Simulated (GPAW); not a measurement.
Runs of GPAW 26.7.0 on KZrO3. It takes space group Pm-3m (No. 221, cubic). Conventional cell: a = 4.238 Å, b = 4.238 Å, c = 4.238 Å, α = 90.00°, β = 90.00°, γ = 90.00°. Around Zr (site symmetry m-3m) lie 6 O at 2.12 Å. K (site symmetry m-3m) is surrounded by 12 O at 3.00 Å. O (site symmetry 4/mmm) has 2 Zr at 2.12 Å as nearest neighbours. The cell comes from a database or a generator and needn't be the stable form of this composition.

```csv
task,level,potentials or basis,spin,band path,band points,spin axis theta (degrees),spin axis phi (degrees),soc after scf,pressure (GPa)
band structure,PBEsol,"PAW data sets generated in the run's folder for this functional, pw","SOC, no magnetisation","GXMGRX,MR",80,0,0,second variation,-6.9
band structure,LDA,"the program's PAW data sets (release 1.2.1) made for this functional, pw",off,"GXMGRX,MR",60,-,-,-,-11.0
band structure,PBEsol,"PAW data sets generated in the run's folder for this functional, pw",off,"GXMGRX,MR",60,-,-,-,-6.9
band structure,r2SCAN,"GPAW PAW data sets (gpaw-data 1.2.1), pw",off,"GXMGRX,MR",60,-,-,-,(a)
```

Alike in all rows: cell as given; k mesh 6 × 6 × 6; cutoff (eV) 800; smearing fermi-dirac 0.05 eV.

**Question.** Estimate the missing entries.

**Answer.** (a) -5.7.

Caveats: an odd number of electrons without spin polarisation forces a metal (some runs); a magnetic or distorted state may lie lower (some runs); spin-orbit coupling was added after a scalar SCF, so levels and gaps hold it while energy, forces, pressure and moments don't (some runs); the PAW data sets were made with another functional, which shifts forces and pressure a little (some runs).

Not every run made on this cell is shown here.

Wall-clock times with 5 atoms in the input: LDA band structure, 2 min; PBEsol band structure (2 runs), 1.8 to 2.4 min each; r2SCAN band structure, 5.3 min. They ran on one thread of various Arm Neoverse and Intel Xeon processors. This isn't a like-for-like benchmark. The hosts were shared with other jobs.
